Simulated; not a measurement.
# Re: energies, forces and stress near the listed structure

A set of self-consistent runs on Re under swapped elements, distortions that keep the symmetry, to map its energy surface near the listed cell.

Program: an electronic-structure code. Level of theory: DFT PBEsol, scalar-relativistic, plane waves, PAW. These are calculated values, not measurements.

**1. The starting structure**

It takes space group P6_3/mmc (No. 194, hexagonal). The conventional cell has a = 2.766 Å, b = 2.766 Å, c = 8.939 Å, α = 90.00°, β = 90.00°, γ = 120.00°. Around Re (site symmetry -3m) lie 12 Re at 2.75 to 2.77 Å. Re (site symmetry -6m2) has 12 Re at 2.75 to 2.77 Å as nearest neighbours.

Coordinates:

```xyz
4
Lattice="2.7664 0.0000 0.0000 -1.3832 2.3958 0.0000 0.0000 0.0000 8.9388" Properties=species:S:1:pos:R:3 pbc="T T T"
Re    0.0000    0.0000    0.0000
Re    0.0000    1.5972    2.2347
Re    0.0000    0.0000    4.4694
Re    1.3832    0.7986    6.7041
```

The structure comes from the Materials Project (structure only).

**2. One element swapped, cell strained: Re → Ir, first probe**

Against the listed cell: Ir takes all sites of Re, and lengths are scaled by 0.960 as a first guess of the size; strain xx, yy, zz, yz, xz, xy = -4.3, -4.3, +4.7, +0.0, +0.0, +0.0 %.

input.yaml reads:

```yaml
crystal:
  lattice:
    - [2.5409616301, 0.0, 0.0]
    - [-1.270480815, 2.2005373217, 0.0]
    - [0.0, 0.0, 8.9829710884]
  atoms:
    - { symbol: Ir, position: [0.0, 0.0, 0.0] }
    - { symbol: Ir, position: [0.33333333, 0.66666667, 0.25] }
    - { symbol: Ir, position: [0.0, 0.0, 0.5] }
    - { symbol: Ir, position: [0.66666667, 0.33333333, 0.75] }
basis:
  ecutwfc: 420
kpoints:
  mp_grid: { grid: [9, 9, 2] }
hamiltonian:
  xc: pbesol
scf:
  occupations: { method: gaussian, width: 0.1 }
output:
  forces: true
  stress: true
  eigenvalues: true
```

The program printed:

```text
Warning: RAYON_NUM_THREADS=1 ignored (pool sized by the plan → 1); use --threads N
Engine: dft, x86_64-unknown-linux-gnu
Pseudopotentials: kind: paw
Pseudopotential: Ir, paw, valence charge 17, recommended cutoff 420 eV (normal), Ir.paw
Functional definition: PBEsol
  exchange = pbesol_x
  correlation = pbesol_c
Crystal: 4 atoms, lattice volume = 50.228 Å³
Basis set: ecut = 420 eV, 997 PW (Γ), exchange–correlation on 36×36×128 points (8 copies of the dense FFT grid, shifted against one another)
Bands: 41, of which v1, the nominal top of the filled ones, is band 34 counted from 1 (33 counted from 0)
Symmetry: 24 space group operations
Space group: P63/mmc (ITA 194), of the structure as read, at distance tolerance 3.7e-5 Å
k-points: 24 of 162
Non-local potential: Ir, projectors of the file, l = 0: 3, l = 1: 2, l = 2: 2, l = 3: 1
PAW form: soft (Blöchl's): semilocal exchange-correlation on the pseudo side does not see the compensation charge
PAW frozen core: Ir, regenerated for the run's functional, and the local potential with it (the file was generated under x = pbe(κ = 0.804, μ = 0.2195149727645171), c = pbe(β = 0.06672455060314922))
PAW one-centre angular grid: Ir, 590 points (default); XC on 64 Gauss nodes
Initial density: superposition of atomic densities (neutral atoms: chi_scale 0, normalization atom), corrected by the library's trained network
Initial wavefunctions: pseudopotential atomic-orbital guess
Functional: x = pbesol(κ = 0.804, μ = 0.12345679012345678), c = pbesol(β = 0.046)
SCF iter   1: F=—  HF=-47194.395135 eV  |F-HF|=—  |Δ(HF+E_count)|=         —  Δρ=9.90e-3  dr2=3.72e-2  ethr=1.77e-3  ⟨swp⟩=6.1  Hψ=3548  notcnv=0  defer=4
preconditioner: auto → none  [insulator: Δε(μ)=0.097 eV  Ē_g=8.407 eV  σ=0.100 eV  W_gap=0.51  n_scr=14 (ndim 8)  ℏωp=31.4 eV  f_vac=0.000  D(μ)=3.82/eV (n_scr^D=52)  ε∞_Penn≈15.0]
SCF iter   2: F=—  HF=-47194.390350 eV  |F-HF|=—  |Δ(HF+E_count)|=   4.79e-3  Δρ=4.18e-3  dr2=4.97e-3  ethr=5.47e-5  ⟨swp⟩=1.9  Hψ=1445  notcnv=0  defer=5
SCF iter   3: F=—  HF=-47194.390022 eV  |F-HF|=—  |Δ(HF+E_count)|=   3.28e-4  Δρ=8.00e-4  dr2=1.17e-4  ethr=7.31e-6  ⟨swp⟩=1.0  Hψ=962  notcnv=0  defer=5
SCF iter   4: F=—  HF=-47194.390028 eV  |F-HF|=—  |Δ(HF+E_count)|=   5.58e-6  Δρ=1.03e-4  dr2=1.78e-6  ethr=1.72e-7  ⟨swp⟩=2.1  Hψ=1296  notcnv=0  defer=5
SCF iter   5: F=—  HF=-47194.390003 eV  |F-HF|=—  |Δ(HF+E_count)|=   2.46e-5  Δρ=1.91e-5  dr2=4.63e-8  ethr=2.62e-9  ⟨swp⟩=2.2  Hψ=1451  notcnv=0  defer=5
SCF iter   6: F=-47194.390003 eV  HF=-47194.390003 eV  |F-HF|=1.19e-9  |Δ(HF+E_count)|=   3.21e-9  Δρ=2.53e-6  dr2=1.76e-9  ethr=6.82e-11  ⟨swp⟩=4.9  Hψ=3502  notcnv=0
SCF 1 converged in 6 iterations: F = -47194.390003 eV  dr2 = 1.76e-9
SCF converged after 6 iterations
Free energy (F): -47194.390003 eV
Harris-Foulkes:  -47194.390003 eV  (|F-HF|=1.19e-9)
Internal energy: -47194.369785 eV  (E = F + TS)
E sigma→0 (E₀):  -47194.379894 eV
Entropy (-TS):   -0.020218 eV (-5.055 meV/atom)
Fermi energy:    29.680819 eV
--- Per-component energies (eV) ---
  E_band       = -102.482717
  E_kinetic    = 2521.445994
  E_local      = -3737.115300  (includes V_loc(G=0)·N_el)
  E_nonlocal   = 306.593664
  E_hartree    = 1480.399622
  E_xc         = -1076.029730
  E_vxc        = -1212.031663  (∫ρ·V_xc dr)
  E_paw        = -36358.209311  (= ΣΔE_a)
  E_vpaw       = -942.174850  (= ΣTr[D̂ρ^β])
  E_aug_tail   = 0.000242  (compensation charges beyond the density's cutoff)
  E_ewald      = -10332.516105
  E_core_change = 1.061139  (= ΣΔE_core)
  E_smearing   = -0.020218  (= −TS)
  E_closure    = 0.000000  (closes the sum)
  Σ components = -47194.390003   (vs F -47194.390003, Δ=0.00e0)
--- Forces (eV/Å), atoms counted from 1 ---
  atom   1  Ir     0.00000000     0.00000000     0.00000000
  atom   2  Ir     0.00000000    -0.00000000     0.00000000
  atom   3  Ir     0.00000000     0.00000000     0.00000000
  atom   4  Ir    -0.00000000     0.00000000     0.00000000
  max |Σ_I F_I| component: 1.85e-17 eV/Å
--- Stress (GPa, compression-positive) ---
       85.082490       0.000000       0.000000
        0.000000      85.082490      -0.000000
        0.000000      -0.000000      20.165927
  P = ⅓ Tr σ = 63.4436 GPa (634.436 kbar)
--- Band table (eV; the first three rows and the last of 24) ---
  k-point 0: bands = ["-63.5144", "-63.4877", "-63.4551", "-63.4282", "-20.8684", "-20.3930", "-20.3927", "-19.8930", "-19.8724", "-19.8724", "-19.8393", "-19.8393", "-19.7917", "-19.7917", "-19.7582", "-19.7582", "17.2634", "19.3249", "19.3731", "20.0760", "24.0985", "24.1333", "24.1367", "25.1481", "25.1481", "25.2433", "25.2433", "25.5666", "25.5666", "25.6875", "25.6875", "27.8230", "28.1501", "28.1501", "29.0319", "29.0319", "29.4711", "29.4711", "30.5544", "30.5544", "36.9499"]
  k-point 1: bands = ["-63.5039", "-63.5039", "-63.4388", "-63.4388", "-20.7314", "-20.7314", "-20.0421", "-20.0421", "-19.8592", "-19.8592", "-19.8592", "-19.8592", "-19.7717", "-19.7717", "-19.7717", "-19.7717", "17.9252", "17.9252", "20.0364", "20.0364", "23.9579", "23.9579", "25.2457", "25.2457", "25.2457", "25.2457", "25.5563", "25.5563", "25.5563", "25.5563", "26.0190", "26.0190", "28.5006", "28.5006", "28.5006", "28.5006", "30.1183", "30.1183", "30.1183", "30.1183", "39.4698"]
  k-point 2: bands = ["-63.4997", "-63.4750", "-63.4424", "-63.4175", "-20.8232", "-20.3907", "-20.3893", "-20.0164", "-19.9661", "-19.9238", "-19.9119", "-19.9014", "-19.8991", "-19.8732", "-19.8255", "-19.7863", "17.8535", "19.9062", "19.9509", "20.6532", "23.7075", "23.8945", "24.3098", "24.7030", "24.7650", "25.2743", "25.5994", "25.6503", "25.7020", "26.0874", "26.1772", "26.3202", "27.5275", "27.7199", "29.0585", "29.3305", "29.3482", "29.5198", "30.6236", "32.4242", "36.7644"]
  k-point 23: bands = ["-63.3648", "-63.3648", "-63.3324", "-63.3324", "-20.7761", "-20.7761", "-20.6917", "-20.6917", "-20.6754", "-20.6754", "-20.5814", "-20.5814", "-20.1306", "-20.1306", "-20.1275", "-20.1275", "22.1636", "22.1636", "22.9291", "22.9291", "23.4442", "23.4442", "23.6532", "23.6532", "24.7556", "24.7556", "24.8329", "24.8329", "26.6006", "26.6006", "27.5267", "27.5267", "29.8935", "29.8935", "30.2571", "30.2571", "36.2883", "36.2883", "36.9317", "36.9317", "37.5860"]
```

Run time: 0.69 s. Hardware: 1 thread of an x86-64 CPU, shared host; peak memory 0.38 GiB.

**3. One element swapped, cell strained: Re → Ir**

Edit input.yaml of step 2 so:

```diff
@@ -13,3 +13,3 @@
 kpoints:
-  mp_grid: { grid: [9, 9, 2] }
+  mp_grid: { grid: [18, 18, 6] }
 hamiltonian:
```

The program printed:

```text
Warning: RAYON_NUM_THREADS=1 ignored (pool sized by the plan → 1); use --threads N
[... 6 set-up lines as earlier in the session ...]
Crystal: 4 atoms, lattice volume = 50.228 Å³
Basis set: ecut = 420 eV, 997 PW (Γ), exchange–correlation on 36×36×128 points (8 copies of the dense FFT grid, shifted against one another)
Bands: 41, of which v1, the nominal top of the filled ones, is band 34 counted from 1 (33 counted from 0)
[... 2 set-up lines as earlier in the session ...]
k-points: 148 of 1944
[... 7 set-up lines as earlier in the session ...]
SCF iter   1: F=—  HF=-47194.500041 eV  |F-HF|=—  |Δ(HF+E_count)|=         —  Δρ=9.24e-3  dr2=1.89e-2  ethr=1.77e-3  ⟨swp⟩=6.0  Hψ=21801  notcnv=0  defer=18
preconditioner: auto → Kerker (q_TF=auto, 2.870 Å⁻¹)  [metal: Δε(μ)=0.007 eV  Ē_g=8.392 eV  σ=0.100 eV  W_gap=0.04  n_scr=14 (ndim 8)  ℏωp=31.4 eV  f_vac=0.000  D(μ)=3.13/eV (n_scr^D=38)]
SCF iter   2: F=—  HF=-47194.497251 eV  |F-HF|=—  |Δ(HF+E_count)|=   2.79e-3  Δρ=4.99e-3  dr2=5.49e-3  ethr=2.78e-5  ⟨swp⟩=2.0  Hψ=8227  notcnv=0  defer=18
SCF iter   3: F=—  HF=-47194.496278 eV  |F-HF|=—  |Δ(HF+E_count)|=   9.73e-4  Δρ=4.48e-4  dr2=6.06e-5  ethr=8.07e-6  ⟨swp⟩=2.0  Hψ=8379  notcnv=0  defer=18
SCF iter   4: F=—  HF=-47194.496264 eV  |F-HF|=—  |Δ(HF+E_count)|=   1.38e-5  Δρ=7.20e-5  dr2=3.79e-6  ethr=8.91e-8  ⟨swp⟩=2.4  Hψ=10014  notcnv=0  defer=18
SCF iter   5: F=—  HF=-47194.496263 eV  |F-HF|=—  |Δ(HF+E_count)|=   4.48e-7  Δρ=1.80e-5  dr2=1.96e-7  ethr=5.58e-9  ⟨swp⟩=1.1  Hψ=5995  notcnv=0  defer=18
SCF iter   6: F=-47194.496263 eV  HF=-47194.496263 eV  |F-HF|=6.69e-9  |Δ(HF+E_count)|=   4.28e-8  Δρ=3.26e-6  dr2=9.01e-9  ethr=1.47e-10  ⟨swp⟩=6.5  Hψ=21135  notcnv=0
SCF 1 converged in 6 iterations: F = -47194.496263 eV  dr2 = 9.01e-9
SCF converged after 6 iterations
Free energy (F): -47194.496263 eV
Harris-Foulkes:  -47194.496263 eV  (|F-HF|=6.69e-9)
Internal energy: -47194.480465 eV  (E = F + TS)
E sigma→0 (E₀):  -47194.488364 eV
Entropy (-TS):   -0.015799 eV (-3.950 meV/atom)
Fermi energy:    29.728386 eV
--- Per-component energies (eV) ---
  E_band       = -103.241001
  E_kinetic    = 2520.968688
  E_local      = -3736.008037  (includes V_loc(G=0)·N_el)
  E_nonlocal   = 306.405340
  E_hartree    = 1479.713482
  E_xc         = -1076.005147
  E_vxc        = -1212.000958  (∫ρ·V_xc dr)
  E_paw        = -36358.100067  (= ΣΔE_a)
  E_vpaw       = -942.032267  (= ΣTr[D̂ρ^β])
  E_aug_tail   = 0.000242  (compensation charges beyond the density's cutoff)
  E_ewald      = -10332.516105
  E_core_change = 1.061139  (= ΣΔE_core)
  E_smearing   = -0.015799  (= −TS)
  E_closure    = 0.000000  (closes the sum)
  Σ components = -47194.496263   (vs F -47194.496263, Δ=0.00e0)
--- Forces (eV/Å), atoms counted from 1 ---
  atom   1  Ir    -0.00000000     0.00000000     0.00000000
  atom   2  Ir     0.00000000    -0.00000000     0.00000000
  atom   3  Ir     0.00000000     0.00000000     0.00000000
  atom   4  Ir    -0.00000000     0.00000000     0.00000000
  max |Σ_I F_I| component: 3.70e-17 eV/Å
--- Stress (GPa, compression-positive) ---
       84.017956       0.000000      -0.000000
        0.000000      84.017956       0.000000
       -0.000000       0.000000      20.531240
  P = ⅓ Tr σ = 62.8557 GPa (628.557 kbar)
--- Band table (eV; the first three rows and the last of 148) ---
  k-point 0: bands = ["-63.5266", "-63.4899", "-63.4837", "-63.4467", "-20.8848", "-20.4100", "-20.4093", "-19.9104", "-19.8790", "-19.8790", "-19.8302", "-19.8302", "-19.8243", "-19.8243", "-19.7751", "-19.7751", "17.2633", "19.3414", "19.3477", "20.0672", "24.0980", "24.1243", "24.1294", "25.1307", "25.1307", "25.2617", "25.2617", "25.5294", "25.5294", "25.6922", "25.6922", "27.8252", "28.1467", "28.1467", "29.0163", "29.0163", "29.4693", "29.4693", "30.5458", "30.5458", "36.9425"]
  k-point 1: bands = ["-63.5253", "-63.4975", "-63.4760", "-63.4481", "-20.8689", "-20.5348", "-20.2829", "-19.9279", "-19.8772", "-19.8772", "-19.8410", "-19.8410", "-19.8135", "-19.8135", "-19.7769", "-19.7769", "17.3406", "18.8776", "19.7047", "20.0678", "23.9221", "24.0994", "24.5342", "25.1462", "25.1462", "25.2689", "25.2689", "25.5190", "25.5190", "25.6695", "25.6695", "27.5560", "28.1915", "28.1915", "28.9019", "28.9019", "29.6012", "29.6012", "30.4910", "30.4910", "37.2939"]
  k-point 2: bands = ["-63.5213", "-63.5069", "-63.4666", "-63.4521", "-20.8224", "-20.6500", "-20.1633", "-19.9789", "-19.8721", "-19.8721", "-19.8533", "-19.8533", "-19.8011", "-19.8011", "-19.7821", "-19.7821", "17.5669", "18.3792", "19.9246", "20.0625", "23.8930", "24.0330", "25.1882", "25.1882", "25.1930", "25.2724", "25.2724", "25.5110", "25.5110", "25.6115", "25.6115", "26.8741", "28.3153", "28.3153", "28.6986", "28.6986", "29.8497", "29.8497", "30.3368", "30.3368", "38.2189"]
  k-point 147: bands = ["-63.3671", "-63.3671", "-63.3609", "-63.3609", "-20.7791", "-20.7791", "-20.7229", "-20.7229", "-20.6655", "-20.6655", "-20.6040", "-20.6040", "-20.1468", "-20.1468", "-20.1446", "-20.1446", "22.1651", "22.1651", "22.9117", "22.9117", "23.4569", "23.4569", "23.6453", "23.6453", "24.7741", "24.7741", "24.8030", "24.8030", "26.5847", "26.5847", "27.5283", "27.5283", "29.8784", "29.8784", "30.2470", "30.2470", "36.2938", "36.2938", "36.9144", "36.9144", "37.5899"]
```

It took 3.1 s on 1 thread of an x86-64 CPU, shared host; peak memory 0.52 GiB.

**4. Substitution of an element, cell strained: Re → W, first probe**

The change: W takes all sites of Re, and lengths are scaled by 1.044 as a first guess of the size; strain xx, yy, zz, yz, xz, xy = +1.8, +1.8, +3.3, +0.0, +0.0, +0.0 %.

input.yaml reads:

```yaml
crystal:
  lattice:
    - [2.9397068771, 0.0, 0.0]
    - [-1.4698534385, 2.5458608352, 0.0]
    - [0.0, 0.0, 9.6388242213]
  atoms:
    - { symbol: W, position: [0.0, 0.0, 0.0] }
    - { symbol: W, position: [0.33333333, 0.66666667, 0.25] }
    - { symbol: W, position: [0.0, 0.0, 0.5] }
    - { symbol: W, position: [0.66666667, 0.33333333, 0.75] }
basis:
  ecutwfc: 420
kpoints:
  mp_grid: { grid: [9, 9, 2] }
hamiltonian:
  xc: pbesol
scf:
  occupations: { method: gaussian, width: 0.1 }
output:
  forces: true
  stress: true
  eigenvalues: true
```

The program printed:

```text
[... 27 lines left out ...]
SCF 1 converged in 6 iterations: F = -41023.308489 eV  dr2 = 3.21e-9
SCF converged after 6 iterations
Free energy (F): -41023.308489 eV
Harris-Foulkes:  -41023.308489 eV  (|F-HF|=1.30e-9)
Internal energy: -41023.283991 eV  (E = F + TS)
E sigma→0 (E₀):  -41023.296240 eV
Entropy (-TS):   -0.024498 eV (-6.125 meV/atom)
Fermi energy:    18.917080 eV
--- Per-component energies (eV) ---
  E_band       = -498.998562
  E_kinetic    = 1779.044376
  E_local      = -2767.584174  (includes V_loc(G=0)·N_el)
  E_nonlocal   = 12.244988
  E_hartree    = 963.344290
  E_xc         = -1051.748478
  E_vxc        = -942.689549  (∫ρ·V_xc dr)
  E_paw        = -33742.664288  (= ΣΔE_a)
  E_vpaw       = -506.703391  (= ΣTr[D̂ρ^β])
  E_aug_tail   = -0.000235  (compensation charges beyond the density's cutoff)
  E_ewald      = -6216.807639
  E_core_change = 0.887169  (= ΣΔE_core)
  E_smearing   = -0.024498  (= −TS)
  E_closure    = 0.000000  (closes the sum)
  Σ components = -41023.308489   (vs F -41023.308489, Δ=0.00e0)
--- Forces (eV/Å), atoms counted from 1 ---
  atom   1  W     -0.00000000     0.00000000     0.00000000
  atom   2  W     -0.00000000    -0.00000000     0.00000000
  atom   3  W      0.00000000    -0.00000000     0.00000000
  atom   4  W      0.00000000     0.00000000     0.00000000
  max |Σ_I F_I| component: 2.31e-18 eV/Å
--- Stress (GPa, compression-positive) ---
      -32.047007       0.000000       0.000000
        0.000000     -32.047007       0.000000
        0.000000       0.000000     -21.277884
  P = ⅓ Tr σ = -28.4573 GPa (-284.573 kbar)
--- Band table (eV; the first three rows and the last of 24) ---
  k-point 0: bands = ["-54.8319", "-54.8067", "-54.7859", "-54.7606", "-19.4139", "-19.0154", "-19.0072", "-18.7101", "-18.7101", "-18.6651", "-18.6651", "-18.6416", "-18.6416", "-18.5960", "-18.5960", "-18.5867", "10.4107", "12.4512", "12.4530", "13.7775", "17.5067", "17.5556", "18.2912", "18.2912", "18.3807", "18.3807", "18.3851", "18.8289", "18.8289", "18.9852", "18.9852", "19.3094", "20.5501", "20.5501"]
  k-point 1: bands = ["-54.8225", "-54.8225", "-54.7701", "-54.7701", "-19.2981", "-19.2981", "-18.7135", "-18.7135", "-18.6944", "-18.6944", "-18.6944", "-18.6944", "-18.6120", "-18.6120", "-18.6120", "-18.6120", "11.0048", "11.0048", "13.5702", "13.5702", "18.0187", "18.0187", "18.2164", "18.2164", "18.4533", "18.4533", "18.4533", "18.4533", "18.7213", "18.7213", "18.7213", "18.7213", "20.9689", "20.9689"]
  k-point 2: bands = ["-54.8246", "-54.8012", "-54.7805", "-54.7569", "-19.3820", "-19.0251", "-19.0195", "-18.7855", "-18.7340", "-18.7223", "-18.6986", "-18.6834", "-18.6739", "-18.6600", "-18.6086", "-18.5986", "10.8382", "12.8395", "12.8408", "14.1958", "17.1476", "17.3636", "17.8912", "17.9217", "18.1451", "18.6344", "18.6613", "18.6724", "18.8670", "19.0712", "19.2084", "19.3355", "20.0816", "20.1344"]
  k-point 23: bands = ["-54.7538", "-54.7538", "-54.7330", "-54.7330", "-19.2366", "-19.2366", "-19.2071", "-19.2071", "-19.0952", "-19.0952", "-19.0759", "-19.0759", "-18.8087", "-18.8087", "-18.8023", "-18.8023", "15.5363", "15.5363", "15.9483", "15.9483", "16.2528", "16.2528", "16.4923", "16.4923", "17.7229", "17.7229", "17.7301", "17.7301", "19.7079", "19.7079", "20.7348", "20.7348", "22.6222", "22.6222"]
```

Run time: 0.83 s. Hardware: 1 thread of an x86-64 CPU, shared host; peak memory 0.37 GiB.

(Continued in part 2 of 2.)
